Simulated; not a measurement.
**AsH (triplet): PBE, revPBE, r2SCAN over a scan of the distance As1–H2, cc-pVTZ**

How well do these functionals follow the top wave-function level for AsH (triplet) over a scan of the distance As1–H2?

Method: cc-pVTZ, all electrons in the functionals; program: unnamed code, Gaussian basis.

To be run: PBE, revPBE, r2SCAN, at 1.223 Å; 1.352 Å; 1.531 Å; 1.682 Å; 1.888 Å; 2.122 Å; 2.501 Å; 2.854 Å; 3.439 Å; 4.148 Å; 5.166 Å.

2 further runs of the same task are left out: 1 for a known fault of the program, 1 that didn't finish. Runs told in other sessions of the task aren't counted.

### 1 The geometry

The geometry derives from a PBE0/def2-TZVP stationary point (not a proven minimum). One bond is set to the value named and the two fragments are kept rigid. No spin-orbit coupling is included. The filled d shell of As may be among the frozen orbitals whatever the setting's name suggests.

2 atoms, charge 0, spin multiplicity 3.

Atoms are counted from 1 here; the program's logs count them from 0.

Bond lengths: As1–H2 1.531 Å.

No dispersion term is added.

The geometry shown and the zero of energy belong to the point 1.531 Å. The yardstick, FCI, and other wave-function levels (R restricted, U unrestricted, valence and pair active spaces) come from earlier runs.

### 2 PBE, 1.223 Å

Contents of in.yaml:

```yaml
crystal:
  periodic: [false, false, false]
  atoms:
    - {symbol: As, position_ang: [0.000000, 0.000000, 0.000000]}
    - {symbol: H, position_ang: [0.000000, 0.000000, 1.223000]}
basis:
  gaussian: {orbitals: cc-pVTZ}
magnetization: {spin_polarized: true, initial_magnetization: 2}
hamiltonian: {xc: {name: PBE}}
output: {orbitals: {seedname: orbitals}}
```

Command:

```
$ dft run in.yaml --threads 1 --pin off --events-out ev --progress --plain --max-ram 4096MiB --backend cpu
```

Log:

```text
Functional definition: PBE
  name "PBE"
  cite "Perdew, Burke & Ernzerhof, Phys. Rev. Lett. 77, 3865 (1996) doi:10.1103/PhysRevLett.77.3865"
  parent pbe
  parameter kappa = 0.804
  parameter beta = 0.06672455060314922
  exchange = pbe_x(kappa = kappa, mu = beta*pi^2/3)
  correlation = pbe_c(beta = beta)
431 factors; their error is unknown
mean field evaluation 1: about -60845.8761 eV, gradient 1.1e1 eV
mean field evaluation 2: about -60846.2542 eV, gradient 6.2e0 eV
mean field evaluation 4: about -60846.5040 eV, gradient 1.4e-1 eV
mean field evaluation 8: about -60846.4971 eV, gradient 2.2e-3 eV
mean field -60846.49706140 eV, -2236.0675237696 hartree, gradient 3.5e-5 eV, S^2 2.003682; 0 other end points of the search recorded, 0 dependent functions left out
reference -60846.49708770 eV, -2236.0675247359 hartree; 18, 16 occupied and 39, 41 virtual orbitals, 431 factors
Total energy: -60846.49708770 eV, -2236.0675247359 hartree
```

Run time: 0.54 s. Hardware: 1 thread of AMD EPYC 7R13, shared host.

From the report: ⟨S²⟩ of the determinant 2.004 (pure triplet: 2.00).

### 3 PBE, 1.352 Å

Edit in.yaml of step 2 so:

```diff
@@ -4,3 +4,3 @@
     - {symbol: As, position_ang: [0.000000, 0.000000, 0.000000]}
-    - {symbol: H, position_ang: [0.000000, 0.000000, 1.223000]}
+    - {symbol: H, position_ang: [0.000000, 0.000000, 1.352000]}
 basis:
```

The command is unchanged.

Log, shortened:

```text
Functional definition: PBE
  name "PBE"
  cite "Perdew, Burke & Ernzerhof, Phys. Rev. Lett. 77, 3865 (1996) doi:10.1103/PhysRevLett.77.3865"
  parent pbe
[...]
431 factors; their error is unknown
[...]
mean field -60847.51592164 eV, -2236.1049661927 hartree, gradient 5.0e-5 eV, S^2 2.003806; 0 other end points of the search recorded, 0 dependent functions left out
reference -60847.51594831 eV, -2236.1049671728 hartree; 18, 16 occupied and 39, 41 virtual orbitals, 431 factors
Total energy: -60847.51594831 eV, -2236.1049671728 hartree
```

It took 0.57 s on 1 thread of AMD EPYC 7R13, shared host.

From the report: ⟨S²⟩ of the determinant 2.004 (pure triplet: 2.00).

### 4 PBE, 1.531 Å

Edit in.yaml of step 3 so:

```diff
@@ -4,3 +4,3 @@
     - {symbol: As, position_ang: [0.000000, 0.000000, 0.000000]}
-    - {symbol: H, position_ang: [0.000000, 0.000000, 1.352000]}
+    - {symbol: H, position_ang: [0.000000, 0.000000, 1.531400]}
 basis:
```

The command is unchanged.

Log, shortened:

```text
Functional definition: PBE
  name "PBE"
  cite "Perdew, Burke & Ernzerhof, Phys. Rev. Lett. 77, 3865 (1996) doi:10.1103/PhysRevLett.77.3865"
  parent pbe
[...]
431 factors; their error is unknown
[...]
mean field -60847.92576343 eV, -2236.1200276005 hartree, gradient 1.8e-5 eV, S^2 2.004322; 0 other end points of the search recorded, 0 dependent functions left out
reference -60847.92579123 eV, -2236.1200286221 hartree; 18, 16 occupied and 39, 41 virtual orbitals, 431 factors
Total energy: -60847.92579123 eV, -2236.1200286221 hartree
```

Wall time 0.6 s (1 thread of AMD EPYC 7R13, shared host).

From the report: ⟨S²⟩ of the determinant 2.004 (pure triplet: 2.00).

### 5 PBE, 1.682 Å

Edit in.yaml of step 4 so:

```diff
@@ -4,3 +4,3 @@
     - {symbol: As, position_ang: [0.000000, 0.000000, 0.000000]}
-    - {symbol: H, position_ang: [0.000000, 0.000000, 1.531400]}
+    - {symbol: H, position_ang: [0.000000, 0.000000, 1.682000]}
 basis:
```

The command is unchanged.

Log, shortened:

```text
Functional definition: PBE
  name "PBE"
  cite "Perdew, Burke & Ernzerhof, Phys. Rev. Lett. 77, 3865 (1996) doi:10.1103/PhysRevLett.77.3865"
  parent pbe
[...]
431 factors; their error is unknown
[...]
mean field -60847.80787082 eV, -2236.1156951272 hartree, gradient 2.5e-5 eV, S^2 2.005459; 0 other end points of the search recorded, 0 dependent functions left out
reference -60847.80789919 eV, -2236.1156961698 hartree; 18, 16 occupied and 39, 41 virtual orbitals, 431 factors
Total energy: -60847.80789919 eV, -2236.1156961698 hartree
```

Wall time 0.57 s (1 thread of AMD EPYC 7R13, shared host).

From the report: ⟨S²⟩ of the determinant 2.005 (pure triplet: 2.00).

From 1.531 Å: +11.4 kJ/mol.

### 6 PBE, 1.888 Å

Edit in.yaml of step 5 so:

```diff
@@ -4,3 +4,3 @@
     - {symbol: As, position_ang: [0.000000, 0.000000, 0.000000]}
-    - {symbol: H, position_ang: [0.000000, 0.000000, 1.682000]}
+    - {symbol: H, position_ang: [0.000000, 0.000000, 1.888000]}
 basis:
```

Same command.

Log, shortened:

```text
Functional definition: PBE
  name "PBE"
  cite "Perdew, Burke & Ernzerhof, Phys. Rev. Lett. 77, 3865 (1996) doi:10.1103/PhysRevLett.77.3865"
  parent pbe
[...]
431 factors; their error is unknown
[...]
mean field -60847.35397424 eV, -2236.0990147354 hartree, gradient 2.0e-5 eV, S^2 2.009634; 0 other end points of the search recorded, 0 dependent functions left out
reference -60847.35400258 eV, -2236.0990157768 hartree; 18, 16 occupied and 39, 41 virtual orbitals, 431 factors
Total energy: -60847.35400258 eV, -2236.0990157768 hartree
```

Run time: 0.57 s. Hardware: 1 thread of AMD EPYC 7R13, shared host.

From the report: ⟨S²⟩ of the determinant 2.010 (pure triplet: 2.00).

From 1.531 Å: +55.2 kJ/mol.

### 7 PBE, 2.122 Å

Edit in.yaml of step 6 so:

```diff
@@ -4,3 +4,3 @@
     - {symbol: As, position_ang: [0.000000, 0.000000, 0.000000]}
-    - {symbol: H, position_ang: [0.000000, 0.000000, 1.888000]}
+    - {symbol: H, position_ang: [0.000000, 0.000000, 2.122000]}
 basis:
```

The command is unchanged.

Log, shortened:

```text
Functional definition: PBE
  name "PBE"
  cite "Perdew, Burke & Ernzerhof, Phys. Rev. Lett. 77, 3865 (1996) doi:10.1103/PhysRevLett.77.3865"
  parent pbe
[...]
431 factors; their error is unknown
[...]
mean field -60846.71173229 eV, -2236.0754127793 hartree, gradient 4.7e-5 eV, S^2 2.026344; 0 other end points of the search recorded, 0 dependent functions left out
reference -60846.71176025 eV, -2236.0754138066 hartree; 18, 16 occupied and 39, 41 virtual orbitals, 431 factors
Total energy: -60846.71176025 eV, -2236.0754138066 hartree
```

Wall time 0.57 s (1 thread of AMD EPYC 7R13, shared host).

From the report: ⟨S²⟩ of the determinant 2.026 (pure triplet: 2.00).

From 1.531 Å: +117.1 kJ/mol.

### 8 PBE, 2.501 Å

Edit in.yaml of step 7 so:

```diff
@@ -4,3 +4,3 @@
     - {symbol: As, position_ang: [0.000000, 0.000000, 0.000000]}
-    - {symbol: H, position_ang: [0.000000, 0.000000, 2.122000]}
+    - {symbol: H, position_ang: [0.000000, 0.000000, 2.501000]}
 basis:
```

Same command.

Log, shortened:

```text
Functional definition: PBE
  name "PBE"
  cite "Perdew, Burke & Ernzerhof, Phys. Rev. Lett. 77, 3865 (1996) doi:10.1103/PhysRevLett.77.3865"
  parent pbe
[...]
431 factors; their error is unknown
[...]
mean field -60845.78266896 eV, -2236.0412703314 hartree, gradient 5.8e-5 eV, S^2 2.244980; 2 other end points of the search recorded, 0 dependent functions left out
reference -60845.78269771 eV, -2236.0412713880 hartree; 18, 16 occupied and 39, 41 virtual orbitals, 431 factors
Total energy: -60845.78269771 eV, -2236.0412713880 hartree
```

It took 0.69 s on 1 thread of AMD EPYC 7R13, shared host.

From the report: ⟨S²⟩ of the determinant 2.245 (pure triplet: 2.00).

From 1.531 Å: +206.8 kJ/mol.

### 9 PBE, 2.854 Å

Edit in.yaml of step 8 so:

```diff
@@ -4,3 +4,3 @@
     - {symbol: As, position_ang: [0.000000, 0.000000, 0.000000]}
-    - {symbol: H, position_ang: [0.000000, 0.000000, 2.501000]}
+    - {symbol: H, position_ang: [0.000000, 0.000000, 2.854000]}
 basis:
```

Same command.

Log, shortened:

```text
Functional definition: PBE
  name "PBE"
  cite "Perdew, Burke & Ernzerhof, Phys. Rev. Lett. 77, 3865 (1996) doi:10.1103/PhysRevLett.77.3865"
  parent pbe
[...]
431 factors; their error is unknown
[...]
mean field -60845.30009406 eV, -2236.0235360312 hartree, gradient 3.1e-6 eV, S^2 2.664189; 2 other end points of the search recorded, 0 dependent functions left out
reference -60845.30012478 eV, -2236.0235371600 hartree; 18, 16 occupied and 39, 41 virtual orbitals, 431 factors
Total energy: -60845.30012478 eV, -2236.0235371600 hartree
```

Wall time 1.2 s (1 thread of AMD EPYC 7R13, shared host).

From the report: ⟨S²⟩ of the determinant 2.664 (pure triplet: 2.00). The determinant of PBE (⟨S²⟩ 2.66) is far from a pure spin state, so its energy mixes those of several spin states; that is harmless only where they are near-degenerate.

From 1.531 Å: +253.3 kJ/mol.

### 10 PBE, 3.439 Å

Edit in.yaml of step 9 so:

```diff
@@ -4,3 +4,3 @@
     - {symbol: As, position_ang: [0.000000, 0.000000, 0.000000]}
-    - {symbol: H, position_ang: [0.000000, 0.000000, 2.854000]}
+    - {symbol: H, position_ang: [0.000000, 0.000000, 3.439000]}
 basis:
```

Launched as before.

Log, shortened:

```text
Functional definition: PBE
  name "PBE"
  cite "Perdew, Burke & Ernzerhof, Phys. Rev. Lett. 77, 3865 (1996) doi:10.1103/PhysRevLett.77.3865"
  parent pbe
[...]
431 factors; their error is unknown
[...]
mean field -60845.04652918 eV, -2236.0142176935 hartree, gradient 1.2e-5 eV, S^2 2.942108; 4 other end points of the search recorded, 0 dependent functions left out
reference -60845.04656183 eV, -2236.0142188934 hartree; 18, 16 occupied and 39, 41 virtual orbitals, 431 factors
Total energy: -60845.04656183 eV, -2236.0142188934 hartree
```

Wall time 2.4 s (1 thread of AMD EPYC 7R13, shared host).

From the report: ⟨S²⟩ of the determinant 2.942 (pure triplet: 2.00). The determinant of PBE (⟨S²⟩ 2.94) is far from a pure spin state, so its energy mixes those of several spin states; that is harmless only where they are near-degenerate.

From 1.531 Å: +277.8 kJ/mol.

### 11 PBE, 4.148 Å

Edit in.yaml of step 10 so:

```diff
@@ -4,3 +4,3 @@
     - {symbol: As, position_ang: [0.000000, 0.000000, 0.000000]}
-    - {symbol: H, position_ang: [0.000000, 0.000000, 3.439000]}
+    - {symbol: H, position_ang: [0.000000, 0.000000, 4.148000]}
 basis:
```

The command is unchanged.

Log, shortened:

```text
Functional definition: PBE
  name "PBE"
  cite "Perdew, Burke & Ernzerhof, Phys. Rev. Lett. 77, 3865 (1996) doi:10.1103/PhysRevLett.77.3865"
  parent pbe
[...]
431 factors; their error is unknown
[...]
mean field -60844.99217821 eV, -2236.0122203322 hartree, gradient 2.0e-5 eV, S^2 2.992872; 0 other end points of the search recorded, 0 dependent functions left out
reference -60844.99221412 eV, -2236.0122216519 hartree; 18, 16 occupied and 39, 41 virtual orbitals, 431 factors
Total energy: -60844.99221412 eV, -2236.0122216519 hartree
```

Wall time 0.75 s (1 thread of AMD EPYC 7R13, shared host).

From the report: ⟨S²⟩ of the determinant 2.993 (pure triplet: 2.00). The determinant of PBE (⟨S²⟩ 2.99) is far from a pure spin state, so its energy mixes those of several spin states; that is harmless only where they are near-degenerate.

From 1.531 Å: +283.0 kJ/mol.

### 12 PBE, 5.166 Å

Edit in.yaml of step 11 so:

```diff
@@ -4,3 +4,3 @@
     - {symbol: As, position_ang: [0.000000, 0.000000, 0.000000]}
-    - {symbol: H, position_ang: [0.000000, 0.000000, 4.148000]}
+    - {symbol: H, position_ang: [0.000000, 0.000000, 5.166000]}
 basis:
```

The command is unchanged.

Log, shortened:

```text
Functional definition: PBE
  name "PBE"
  cite "Perdew, Burke & Ernzerhof, Phys. Rev. Lett. 77, 3865 (1996) doi:10.1103/PhysRevLett.77.3865"
  parent pbe
[...]
431 factors; their error is unknown
[...]
mean field -60844.98206277 eV, -2236.0118485968 hartree, gradient 6.1e-6 eV, S^2 3.000091; 3 other end points of the search recorded, 0 dependent functions left out
reference -60844.98210172 eV, -2236.0118500280 hartree; 18, 16 occupied and 39, 41 virtual orbitals, 431 factors
Total energy: -60844.98210172 eV, -2236.0118500280 hartree
```

It took 3.7 s on 1 thread of AMD EPYC 7R13, shared host.

From the report: ⟨S²⟩ of the determinant 3.000 (pure triplet: 2.00). The determinant of PBE (⟨S²⟩ 3.00) is far from a pure spin state, so its energy mixes those of several spin states; that is harmless only where they are near-degenerate.

From 1.531 Å: +284.0 kJ/mol.

### 13 revPBE, 1.223 Å

Contents of in.yaml:

```yaml
crystal:
  periodic: [false, false, false]
  atoms:
    - {symbol: As, position_ang: [0.000000, 0.000000, 0.000000]}
    - {symbol: H, position_ang: [0.000000, 0.000000, 1.223000]}
basis:
  gaussian: {orbitals: cc-pVTZ}
magnetization: {spin_polarized: true, initial_magnetization: 2}
hamiltonian: {xc: {name: revPBE}}
```

Launched as before.

Log, shortened:

```text
Functional definition: revPBE
  name "revPBE"
  cite "Zhang & Yang, Phys. Rev. Lett. 80, 890 (1998) doi:10.1103/PhysRevLett.80.890"
  cite "Perdew, Burke & Ernzerhof, Phys. Rev. Lett. 77, 3865 (1996) doi:10.1103/PhysRevLett.77.3865"
[...]
431 factors; their error is unknown
[...]
mean field -60850.97961746 eV, -2236.2322546661 hartree, gradient 3.5e-6 eV, S^2 2.004458; 0 other end points of the search recorded, 0 dependent functions left out
reference -60850.97965010 eV, -2236.2322558656 hartree; 18, 16 occupied and 39, 41 virtual orbitals, 431 factors
Total energy: -60850.97965010 eV, -2236.2322558656 hartree
```

Run time: 0.54 s. Hardware: 1 thread of AMD EPYC 7R13, shared host.

From the report: ⟨S²⟩ of the determinant 2.004 (pure triplet: 2.00).

### 14 revPBE, 1.352 Å

Edit in.yaml of step 13 so:

```diff
@@ -4,3 +4,3 @@
     - {symbol: As, position_ang: [0.000000, 0.000000, 0.000000]}
-    - {symbol: H, position_ang: [0.000000, 0.000000, 1.223000]}
+    - {symbol: H, position_ang: [0.000000, 0.000000, 1.352000]}
 basis:
```

Same command.

Log, shortened:

```text
Functional definition: revPBE
  name "revPBE"
  cite "Zhang & Yang, Phys. Rev. Lett. 80, 890 (1998) doi:10.1103/PhysRevLett.80.890"
  cite "Perdew, Burke & Ernzerhof, Phys. Rev. Lett. 77, 3865 (1996) doi:10.1103/PhysRevLett.77.3865"
[...]
431 factors; their error is unknown
[...]
mean field -60852.00582815 eV, -2236.2699672134 hartree, gradient 6.3e-5 eV, S^2 2.004575; 0 other end points of the search recorded, 0 dependent functions left out
reference -60852.00586135 eV, -2236.2699684337 hartree; 18, 16 occupied and 39, 41 virtual orbitals, 431 factors
Total energy: -60852.00586135 eV, -2236.2699684337 hartree
```

Wall time 0.6 s (1 thread of AMD EPYC 7R13, shared host).

From the report: ⟨S²⟩ of the determinant 2.005 (pure triplet: 2.00).

(Part 1 of 3 ends here.)
